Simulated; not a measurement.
# LiCuAuO2 (R3m): further runs

One crystal, LiCuAuO2, is run at these levels: PBE, PBE+D3(BJ), PBE+D3(BJ)-ATM, PBE+D4; tasks: relaxation of cell and atoms.

Everything below comes from runs of the program. Logs are shortened: lines on timing, memory, paths and dates and some standing lists are left out, and cuts for length are marked.

### Step 1. The structure

It takes space group R3m (No. 160, trigonal). The conventional cell has a = 3.274 Å, b = 3.274 Å, c = 19.256 Å, α = 90.00°, β = 90.00°, γ = 120.00°. Au (site symmetry 3m) is surrounded by 2 O at 2.07 to 2.10 Å. Around Cu (site symmetry 3m) lie 3 O at 2.01 Å. Around O (site symmetry 3m) lie 3 Li at 1.90 Å and 1 Au at 2.10 Å. O (site symmetry 3m) is surrounded by 3 Cu at 2.01 Å and 1 Au at 2.07 Å. Around Li (site symmetry 3m) lie 3 O at 1.90 Å.

The cell comes from a database or a generator and needn't be the stable form of this composition.

### Step 2. Relaxation of cell and atoms, PBE

input.yaml reads:

```yaml
crystal:
  lattice:
    - [1.6371994655, 0.9452375521, 6.418816]
    - [-1.6371994655, 0.9452375521, 6.418816]
    - [0.0, -1.8904751042, 6.418816]
  atoms:
    - { symbol: Au, position: [0.991794, 0.991794, 0.991794] }
    - { symbol: Cu, position: [0.515803, 0.515803, 0.515803] }
    - { symbol: O, position: [0.100922, 0.100922, 0.100922] }
    - { symbol: O, position: [0.884222, 0.884222, 0.884222] }
    - { symbol: Li, position: [0.757259, 0.757259, 0.757259] }
hamiltonian:
  xc: pbe
  pseudopotentials: { kind: paw }
kpoints:
  mp_grid: { grid: [9, 9, 9] }
scf:
  occupations: { method: fermi_dirac, width: 0.05 }
output:
  forces: true
  stress: true
  eigenvalues: true
relax:
  f_tol: 0.01
  max_steps: 40
  cell: { stress_tol: 0.05 }
```

Potentials or basis: built-in PAW.

Run with:

```
dft run input.yaml --threads 2 --pin off --max-ram 5632MiB --backend cpu --events-out ev --progress --plain --runs-dir out
```

The program printed:

```text
Warning: RAYON_NUM_THREADS=2 ignored (pool sized by the plan → 2); use --threads N
basis.fft_grid_basis auto: the FFT boxes are laid along the combinations [[1, 0, -1], [0, 1, -1], [0, 0, 1]] of the cell's own vectors, 3.274, 3.274 and 6.691 Å long. The dense box has 24×24×45 points. Along the cell's own vectors, as sized, it would have 45×45×45, 3.52 times as many. Of the 6 symmetry operations that the crystal satisfies within crystal.symmetry.tolerance (time reversal apart; of a slab, those that keep its plane) the dense box along the cell's own vectors carries 6, and the one as laid loses 4 of those. basis.fft_grid_basis: typed keeps the cell's own vectors: state it where this run's energies or levels are differenced outside the engine with another run's, or held beside a run that keeps those vectors.
Engine: dft, x86_64-unknown-linux-gnu
Pseudopotentials: kind: paw
Pseudopotential: Au, paw, valence charge 19, recommended cutoff 420 eV (normal), Au.paw
Pseudopotential: Cu, paw, valence charge 19, recommended cutoff 420 eV (normal), Cu.paw
Pseudopotential: O, paw, valence charge 6, recommended cutoff 420 eV (normal), O.paw
Pseudopotential: Li, paw, valence charge 3, recommended cutoff 420 eV (normal), Li.paw
Functional definition: PBE
  parameter kappa = 0.804
  parameter beta = 0.06672455060314922
  exchange = pbe_x(kappa = kappa, mu = beta*pi^2/3)
  correlation = pbe_c(beta = beta)
Crystal: 5 atoms, lattice volume = 59.600 Å³
Basis set: ecut = 420 eV, 1185 PW (Γ), FFT grids on a1−a3, a2−a3, a3, exchange–correlation on 48×48×90 points (8 copies of the dense FFT grid, shifted against one another)
Bands: 32, of which v1, the nominal top of the filled ones, is band 27 counted from 1 (26 counted from 0)
Symmetry: 6 space group operations
Space group: R3m (ITA 160), of the structure as read, at distance tolerance 3.9e-5 Å
k-points: 85 of 729 (time reversal used)
Non-local potential: Au, projectors of the file, l = 0: 3, l = 1: 2, l = 2: 2, l = 3: 1
Non-local potential: Cu, projectors of the file, l = 0: 3, l = 1: 2, l = 2: 3, l = 3: 1
Non-local potential: O, projectors of the file, l = 0: 2, l = 1: 2, l = 2: 1
Non-local potential: Li, projectors of the file, l = 0: 3, l = 1: 2, l = 2: 1
PAW form: soft (Blöchl's): semilocal exchange-correlation on the pseudo side does not see the compensation charge
PAW one-centre angular grid: Au, 590 points (default); XC on 64 Gauss nodes
PAW one-centre angular grid: Cu, 590 points (default); XC on 64 Gauss nodes
PAW one-centre angular grid: O, 110 points (default); XC on 64 Gauss nodes
PAW one-centre angular grid: Li, 110 points (default); XC on 64 Gauss nodes
Initial density: superposition of atomic densities (neutral atoms: chi_scale 0, normalization atom), corrected by the library's trained network
Initial wavefunctions: pseudopotential atomic-orbital guess
Functional: x = pbe(κ = 0.804, μ = 0.2195149727645171), c = pbe(β = 0.06672455060314922)
SCF iter   1: F=—  HF=-21112.465918 eV  |F-HF|=—  |Δ(HF+E_count)|=         —  Δρ=7.94e-3  dr2=4.91e-2  ethr=1.77e-3  ⟨swp⟩=5.9  Hψ=9809  notcnv=0
preconditioner: auto → LDOS  [metal: Δε(μ)=0.013 eV  Ē_g=10.714 eV  σ=0.050 eV  W_gap=0.07  n_scr=22 (ndim 8)  ℏωp=28.5 eV  f_vac=0.021  D(μ)=3.70/eV (n_scr^D=36)  β→1.0]
SCF iter   2: F=—  HF=-21112.462644 eV  |F-HF|=—  |Δ(HF+E_count)|=   3.27e-3  Δρ=2.88e-3  dr2=6.49e-3  ethr=9.26e-5  ⟨swp⟩=2.8  Hψ=5298  notcnv=0  defer=81
SCF iter   3: F=—  HF=-21112.462474 eV  |F-HF|=—  |Δ(HF+E_count)|=   1.70e-4  Δρ=3.33e-3  dr2=6.63e-3  ethr=1.22e-5  ⟨swp⟩=2.1  Hψ=4444  notcnv=0  defer=81
SCF iter   4: F=—  HF=-21112.461424 eV  |F-HF|=—  |Δ(HF+E_count)|=   1.05e-3  Δρ=9.43e-4  dr2=3.30e-4  ethr=1.22e-5  ⟨swp⟩=2.0  Hψ=3765  notcnv=0  defer=81
SCF iter   5: F=—  HF=-21112.461406 eV  |F-HF|=—  |Δ(HF+E_count)|=   1.83e-5  Δρ=2.75e-4  dr2=5.65e-5  ethr=6.23e-7  ⟨swp⟩=2.0  Hψ=4550  notcnv=0  defer=81
SCF iter   6: F=—  HF=-21112.461391 eV  |F-HF|=—  |Δ(HF+E_count)|=   1.54e-5  Δρ=1.56e-4  dr2=2.12e-5  ethr=1.07e-7  ⟨swp⟩=2.5  Hψ=4040  notcnv=0  defer=81
SCF iter   7: F=—  HF=-21112.461389 eV  |F-HF|=—  |Δ(HF+E_count)|=   2.00e-6  Δρ=9.02e-5  dr2=6.52e-6  ethr=4.00e-8  ⟨swp⟩=1.0  Hψ=2639  notcnv=0  defer=81
SCF iter   8: F=—  HF=-21112.461388 eV  |F-HF|=—  |Δ(HF+E_count)|=   7.11e-7  Δρ=3.82e-5  dr2=7.62e-7  ethr=1.23e-8  ⟨swp⟩=1.0  Hψ=2639  notcnv=0  defer=81
SCF iter   9: F=—  HF=-21112.461388 eV  |F-HF|=—  |Δ(HF+E_count)|=   5.57e-8  Δρ=1.63e-5  dr2=1.32e-7  ethr=1.44e-9  ⟨swp⟩=1.1  Hψ=2750  notcnv=0  defer=81
SCF iter  10: F=-21112.461388 eV  HF=-21112.461388 eV  |F-HF|=7.17e-8  |Δ(HF+E_count)|=  4.33e-10  Δρ=1.22e-5  dr2=7.28e-8  ethr=1.89e-10  ⟨swp⟩=6.7  Hψ=8664  notcnv=0
[... 185 lines left out ...]
SCF iter   9: F=-21112.516505 eV  HF=-21112.516505 eV  |F-HF|=3.42e-10  |Δ(HF+E_count)|=  6.33e-10  Δρ=7.52e-7  dr2=3.55e-10  ethr=2.05e-11  ⟨swp⟩=3.1  Hψ=7306  notcnv=0
SCF 14 converged in 9 iterations: F = -21112.516505 eV  dr2 = 3.55e-10
relax step  14: F+E_penalty+E_count = -21112.51650535 eV  Δ(F+E_penalty+E_count) = +5.736e-5 eV  max|allowed force component| = 1.018e-3 eV/Å  Δτ_max = 0.0038 Å  P = -0.008 GPa  Ω = 62.595 Å³  energy of the carried Pulay correction = -8.997e-4 eV  (9 SCF iters, dr2 threshold 1.09e-8 eV, accepted)
iter 1 solved again at ethr=2.42e-7 eV; its pass at ethr=3.10e-3 eV (dr2=1.28e-4 eV) is discarded
SCF iter   1: F=—  HF=-21112.517353 eV  |F-HF|=—  |Δ(HF+E_count)|=         —  Δρ=1.28e-4  dr2=3.70e-7  ethr=2.42e-7  ⟨swp⟩=3.0  Hψ=17408  notcnv=0
preconditioner: auto → LDOS  [metal: Δε(μ)=0.007 eV  Ē_g=10.630 eV  σ=0.050 eV  W_gap=0.03  n_scr=22 (ndim 8)  ℏωp=27.8 eV  f_vac=0.020  D(μ)=3.91/eV (n_scr^D=42)  β→1.0]
SCF iter   2: F=—  HF=-21112.517428 eV  |F-HF|=—  |Δ(HF+E_count)|=   7.51e-5  Δρ=3.18e-5  dr2=6.47e-7  ethr=6.97e-10  ⟨swp⟩=2.0  Hψ=4552  notcnv=0
SCF iter   3: F=—  HF=-21112.517428 eV  |F-HF|=—  |Δ(HF+E_count)|=   4.16e-8  Δρ=9.12e-6  dr2=4.77e-8  ethr=6.97e-10  ⟨swp⟩=1.0  Hψ=2720  notcnv=0
SCF iter   4: F=—  HF=-21112.517428 eV  |F-HF|=—  |Δ(HF+E_count)|=   3.04e-9  Δρ=8.98e-6  dr2=4.85e-8  ethr=9.01e-11  ⟨swp⟩=1.0  Hψ=2720  notcnv=0
SCF iter   5: F=—  HF=-21112.517428 eV  |F-HF|=—  |Δ(HF+E_count)|=   4.05e-9  Δρ=2.22e-6  dr2=3.49e-9  ethr=9.01e-11  ⟨swp⟩=1.0  Hψ=2720  notcnv=0
SCF iter   6: F=—  HF=-21112.517428 eV  |F-HF|=—  |Δ(HF+E_count)|=  4.62e-10  Δρ=2.71e-6  dr2=3.66e-9  ethr=6.59e-12  ⟨swp⟩=2.0  Hψ=3889  notcnv=0
SCF iter   7: F=—  HF=-21112.517428 eV  |F-HF|=—  |Δ(HF+E_count)|=  3.60e-10  Δρ=3.06e-7  dr2=7.55e-11  ethr=6.59e-12  ⟨swp⟩=2.0  Hψ=3057  notcnv=0
SCF iter   8: F=-21112.517428 eV  HF=-21112.517428 eV  |F-HF|=0.00e0  |Δ(HF+E_count)|=  7.28e-12  Δρ=6.62e-8  dr2=6.13e-12  ethr=1.00e-12  ⟨swp⟩=4.0  Hψ=9352  notcnv=0
SCF 15 converged in 8 iterations: F = -21112.517428 eV  dr2 = 6.13e-12
relax step  15: F+E_penalty+E_count = -21112.51742831 eV  Δ(F+E_penalty+E_count) = -9.230e-4 eV  max|allowed force component| = 9.576e-4 eV/Å  Δτ_max = 0.0000 Å  P = +0.002 GPa  Ω = 62.595 Å³  stress off target by 2.20e-2 GPa  SCF on the basis re-selected at this cell (its energy is not comparable with the rows above)  (8 SCF iters)
basis re-selected at this cell: Δ(F+E_penalty+E_count) = -9.230e-4 eV, ΔP = +0.010 GPa vs the last step (what re-selecting the basis moved, of the pressure what is left beyond the Pulay correction that the steps carried, after the strain that the cell walked since its last selection, with what the two solves' SCF thresholds leave and, on support functions, any second-order correction that the steps lacked; it is no measure of the basis error at this ecutwfc). This SCF's stress stands 2.20e-2 GPa from its target on what of the cell is left free (relax.cell.stress_tol is 5.00e-2 GPa) and its largest allowed force component is 9.58e-4 eV/Å (relax.f_tol is 1.00e-2 eV/Å): within both
SCF converged after 8 iterations
Free energy (F): -21112.517428 eV
Harris-Foulkes:  -21112.517428 eV  (|F-HF|=0.00e0)
Internal energy: -21112.486264 eV  (E = F + TS)
E sigma→0 (E₀):  -21112.501846 eV
Entropy (-TS):   -0.031164 eV (-6.233 meV/atom)
Fermi energy:    9.399442 eV
--- Per-component energies (eV) ---
  E_band       = -929.899546
  E_kinetic    = 1270.929583
  E_local      = -8672.803419  (includes V_loc(G=0)·N_el)
  E_nonlocal   = 533.284832
  E_hartree    = 3714.612792
  E_xc         = -472.686402
  E_vxc        = -588.554442  (∫ρ·V_xc dr)
  E_paw        = -11709.112806  (= ΣΔE_a)
  E_vpaw       = -901.988250  (= ΣTr[D̂ρ^β])
  E_aug_tail   = 0.006556  (compensation charges beyond the density's cutoff)
  E_ewald      = -5776.717400
  E_smearing   = -0.031164  (= −TS)
  E_closure    = -0.000000  (closes the sum)
  Σ components = -21112.517428   (vs F -21112.517428, Δ=0.00e0)
--- Forces (eV/Å), atoms counted from 1 ---
  atom   1  Au     0.00000000    -0.00000000     0.00096310
  atom   2  Cu    -0.00000000    -0.00000000    -0.00012315
  atom   3  O     -0.00000000    -0.00000000    -0.00064451
  atom   4  O      0.00000000    -0.00000000    -0.00082673
  atom   5  Li    -0.00000000    -0.00000000     0.00065861
  max |Σ_I F_I| component: 2.73e-5 eV/Å
--- Stress (GPa, compression-positive) ---
       -0.008626      -0.000000      -0.000000
       -0.000000      -0.008626       0.000000
       -0.000000       0.000000       0.021984
  P = ⅓ Tr σ = 0.0016 GPa (0.016 kbar)
--- Band table (eV; the first three rows and the last of 85) ---
  k-point 0: bands = ["-102.4262", "-95.2676", "-59.9239", "-59.9239", "-59.6029", "-47.0169", "-46.5370", "-46.5370", "-33.4662", "-9.7308", "-7.0731", "2.8761", "3.8333", "3.8333", "4.3820", "6.3265", "6.3265", "6.3797", "6.3797", "6.5490", "7.7247", "7.7247", "8.0509", "9.0039", "9.0039", "10.1029", "10.1029", "10.5355", "14.3215", "15.4182", "20.2809", "21.9702"]
  k-point 1: bands = ["-102.4262", "-95.2676", "-59.9244", "-59.9240", "-59.6029", "-47.0166", "-46.5402", "-46.5378", "-33.4651", "-9.6875", "-7.0622", "2.9369", "3.6790", "3.8899", "4.6347", "6.1791", "6.2735", "6.3454", "6.4562", "6.6245", "7.6933", "7.7005", "8.0728", "8.8689", "8.9756", "9.8137", "9.9365", "10.9374", "14.5585", "15.5118", "20.1259", "21.0699"]
  k-point 2: bands = ["-102.4261", "-95.2673", "-59.9254", "-59.9243", "-59.6028", "-47.0157", "-46.5485", "-46.5400", "-33.4622", "-9.5760", "-7.0343", "3.0692", "3.4158", "4.0401", "5.1541", "5.8506", "6.2022", "6.2998", "6.7122", "6.7665", "7.6277", "7.6409", "8.1173", "8.5681", "8.9066", "9.3926", "9.5151", "11.6264", "14.9627", "15.9060", "18.9480", "20.0120"]
  k-point 84: bands = ["-102.4262", "-95.2676", "-59.9244", "-59.9240", "-59.6029", "-47.0166", "-46.5402", "-46.5378", "-33.4651", "-9.6683", "-7.1120", "3.5732", "3.7592", "3.9074", "4.6562", "5.3384", "6.1656", "6.2858", "6.2899", "6.4548", "7.6766", "7.7299", "7.9966", "9.0297", "9.0903", "9.7498", "9.8986", "12.1854", "13.1911", "17.0424", "18.5705", "21.1710"]
--- Relaxed structure (13 steps of the walk, 13 accepted, 2 SCFs on fresh bases) ---
  F+E_penalty+E_count = -21112.51742831 eV   max|allowed force component| = 9.576e-4 eV/Å   (the final SCF, on the basis selected at the relaxed cell)
  cell:  # Å, volume = 62.5952 Å³
    - [1.657797517989637, 0.95712984327321, 6.574871991490044]
    - [-1.657797517989637, 0.95712984327321, 6.574871991490044]
    - [-1.595401224826694e-33, -1.91425968654642, 6.574871991490044]
  atoms:
    - { symbol: Au, position: [0.986510023347775, 0.986510023347775, 0.986510023347775] }
    - { symbol: Cu, position: [0.534432876614999, 0.534432876614999, 0.534432876614999] }
    - { symbol: O, position: [0.08726320570283277, 0.08726320570283277, 0.08726320570283277] }
    - { symbol: O, position: [0.8790345586847653, 0.8790345586847653, 0.8790345586847653] }
    - { symbol: Li, position: [0.7627593356496274, 0.7627593356496274, 0.7627593356496274] }
```

Wall time 2.1 min (2 threads of AMD EPYC 7R43 (Zen 3), shared host); peak memory 0.51 GiB.

Results:

- Free energy: -21112.5174 eV
- Relaxed volume: 12.52 Å³/atom
- Relaxed cell: a = 6.848 Å, b = 6.848 Å, c = 6.848 Å, α = 28.02°, β = 28.02°, γ = 28.02°
- Space group after relaxing (to 0.05 Å): R3m (No. 160)
- Energy gained by relaxing: 11.2 meV/atom
- Ionic steps: 15
- Pressure after relaxing: 0.0 GPa
- Band gap on the k mesh: none (metal or under the smearing width)

Step by step:
```csv
step,energy change (eV),largest force (eV/Å),volume (Å³)
1,0.0000,0.3330,59.60
2,-0.0106,0.2379,59.33
3,-0.0238,0.2382,59.39
4,-0.0345,0.1828,59.78
5,-0.0423,0.0987,60.90
6,-0.0468,0.0961,61.56
7,-0.0449,0.0363,62.64
8,-0.0466,0.0414,62.24
9,-0.0468,0.0408,62.20
10,-0.0467,0.0027,62.26
11,-0.0558,0.0028,62.26
12,-0.0553,0.0053,62.52
13,-0.0552,0.0132,62.57
14,-0.0551,0.0010,62.60
15,-0.0560,0.0010,62.60
```

Final structure:
```xyz
5
Lattice="1.6578 0.9571 6.5749 -1.6578 0.9571 6.5749 0.0000 -1.9143 6.5749" Properties=species:S:1:pos:R:3 pbc="T T T"
Au    0.0000    0.0000   19.4585
Cu    0.0000    0.0000   10.5415
O     0.0000    0.0000    1.7212
O     0.0000    0.0000   17.3386
Li    0.0000    0.0000   15.0451
```

Levels at points of the mesh, in eV from the Fermi level:
```
           k point  band 23  band 24  band 25  band 26  band 27  band 28  band 29  band 30  band 31  band 32
(0.00, 0.00, 0.00)    -1.35    -0.40    -0.40     0.70     0.70     1.14     4.92     6.02    10.88    12.57
```

Caveat: the plane-wave basis is chosen anew once the cell has moved, so the energies of steps on either side of that aren't comparable; the pressure holds a Pulay correction of +0.4 GPa for the finite cutoff; an odd number of electrons without spin polarisation forces a metal; a magnetic or distorted state may lie lower; the run has no spin polarisation; semilocal functionals often make such compounds metallic where correlation or magnetic order opens a gap, which also shifts bond lengths. The run has no spin-orbit coupling, so splittings on Au are missing.

### Step 3. Relaxation of cell and atoms, PBE+D3(BJ)

Changes to input.yaml since step 2:

```diff
@@ -14,2 +14,3 @@
   pseudopotentials: { kind: paw }
+  dispersion: d3bj
 kpoints:
@@ -22,2 +23,6 @@
   eigenvalues: true
+  write_density: true
+  write_potential: true
+  elf: true
+  volumetric_format: npy
 relax:
```

Potentials or basis: built-in PAW.

Run with:

```
dft run input.yaml --threads 2 --pin off --max-ram 5632MiB --backend cpu --events-out ev --progress --plain --runs-dir out
```

It took 1.8 min on 2 threads of AMD EPYC 7R43 (Zen 3), shared host; peak memory 0.56 GiB.

The run converged. Its results:

* Free energy: -21113.9764 eV
* Relaxed volume: 11.48 Å³/atom
* Relaxed cell: a = 6.602 Å, b = 6.602 Å, c = 6.602 Å, α = 28.36°, β = 28.36°, γ = 28.36°
* Space group after relaxing (to 0.05 Å): R3m (No. 160)
* Energy gained by relaxing: 11.3 meV/atom
* Ionic steps: 10
* Pressure after relaxing: 0.0 GPa
* Largest force after relaxing: 0.004 eV/Å
* Band gap on the k mesh: none (metal or under the smearing width)

Forces in eV/Å, atoms in the order of the input:
```
Au   0.000  0.000  0.000
Cu   0.000  0.000 -0.003
O    0.000  0.000 -0.003
O    0.000  0.000  0.004
Li   0.000  0.000  0.002
```

The path:
```tsv
step	energy change (eV)	largest force (eV/Å)	volume (Å³)
1	0.0000	0.3343	59.60
2	-0.0452	0.1686	57.98
3	-0.0569	0.1320	57.04
4	-0.0610	0.0588	57.15
5	-0.0617	0.0271	57.30
6	-0.0617	0.0219	57.46
7	-0.0617	0.0013	57.49
8	-0.0563	0.0019	57.49
9	-0.0566	0.0039	57.40
10	-0.0564	0.0039	57.40
```

Final structure:
```
Au Cu O Li
1.0
     1.61763    0.93394    6.33268
    -1.61763    0.93394    6.33268
     0.00000   -1.86788    6.33268
Au Cu O Li
1 1 2 1
Direct
  0.99067 0.99067 0.99067
  0.51914 0.51914 0.51914
  0.09829 0.09829 0.09829
  0.88252 0.88252 0.88252
  0.75938 0.75938 0.75938
```

Levels at points of the mesh, in eV from the Fermi level:
```tsv
k point	band 25	band 26	band 27	band 28	band 29	band 30
(0.00, 0.00, 0.00)	-1.05	0.63	0.63	1.13	4.81	6.35
```

Caveat: the plane-wave basis is chosen anew once the cell has moved, so the energies of steps on either side of that aren't comparable; the pressure holds a Pulay correction of +0.5 GPa for the finite cutoff; an odd number of electrons without spin polarisation forces a metal; a magnetic or distorted state may lie lower; the run has no spin polarisation; semilocal functionals often make such compounds metallic where correlation or magnetic order opens a gap, which also shifts bond lengths; pairwise dispersion overbinds metals, which lowers pressure and volume. Spin-orbit coupling is left out, which matters for the levels of Au.

### Step 4. Relaxation of cell and atoms, PBE+D3(BJ)-ATM

Changes to input.yaml since step 3:

```diff
@@ -14,3 +14,3 @@
   pseudopotentials: { kind: paw }
-  dispersion: d3bj
+  dispersion: d3bjatm
 kpoints:
@@ -23,6 +23,2 @@
   eigenvalues: true
-  write_density: true
-  write_potential: true
-  elf: true
-  volumetric_format: npy
 relax:
```

Run with:

```
dft run input.yaml --threads 2 --pin off --max-ram 5632MiB --backend cpu --events-out ev --progress --plain --runs-dir out
```

It took 97 s on 2 threads of AMD EPYC 7R43 (Zen 3), shared host; peak memory 0.47 GiB.

Results (log left out):

* Free energy: -21113.8248 eV
* Relaxed volume: 11.60 Å³/atom
* Relaxed cell: a = 6.617 Å, b = 6.617 Å, c = 6.617 Å, α = 28.42°, β = 28.42°, γ = 28.42°
* Space group after relaxing (to 0.05 Å): R3m (No. 160)
* Energy gained by relaxing: 9.4 meV/atom
* Ionic steps: 10
* Pressure after relaxing: 0.0 GPa
* Largest force after relaxing: 0.005 eV/Å
* Band gap on the k mesh: none (metal or under the smearing width)

Forces on the atoms (eV/Å):
```
Au   0.000  0.000 -0.002
Cu   0.000  0.000 -0.003
O    0.000  0.000 -0.003
O    0.000  0.000  0.005
Li   0.000  0.000  0.003
```

The path:
| step | energy change (eV) | largest force (eV/Å) | volume (Å³) |
| --- | --- | --- | --- |
| 1 | 0.0000 | 0.3345 | 59.60 |
| 2 | -0.0348 | 0.1766 | 58.23 |
| 3 | -0.0445 | 0.1405 | 57.47 |
| 4 | -0.0495 | 0.0466 | 57.62 |
| 5 | -0.0507 | 0.0276 | 57.82 |
| 6 | -0.0510 | 0.0237 | 58.05 |
| 7 | -0.0509 | 0.0020 | 58.08 |
| 8 | -0.0469 | 0.0020 | 58.08 |
| 9 | -0.0471 | 0.0048 | 58.01 |
| 10 | -0.0469 | 0.0048 | 58.01 |

Final structure:
```xyz
5
Lattice="1.6245 0.9379 6.3456 -1.6245 0.9379 6.3456 0.0000 -1.8758 6.3456" Properties=species:S:1:pos:R:3 pbc="T T T"
Au    0.0000    0.0000   18.8531
Cu    0.0000    0.0000    9.9025
O     0.0000    0.0000    1.8555
O     0.0000    0.0000   16.7926
Li    0.0000    0.0000   14.4659
```

Levels at points of the mesh, in eV from the Fermi level:
```tsv
k point	band 24	band 25	band 26	band 27	band 28	band 29	band 30	band 31
(0.00, 0.00, 0.00)	-1.29	-1.03	0.64	0.64	1.14	4.82	6.33	10.41
```

Caveat: the plane-wave basis is chosen anew once the cell has moved, so the energies of steps on either side of that aren't comparable; the pressure holds a Pulay correction of +0.5 GPa for the finite cutoff; an odd number of electrons without spin polarisation forces a metal; a magnetic or distorted state may lie lower; the run has no spin polarisation; semilocal functionals often make such compounds metallic where correlation or magnetic order opens a gap, which also shifts bond lengths; pairwise dispersion overbinds metals, which lowers pressure and volume. With open d or f shells a metallic result of PBE can be an artefact of self-interaction; +U or a hybrid may open a gap.

[end of part 1 of 2]
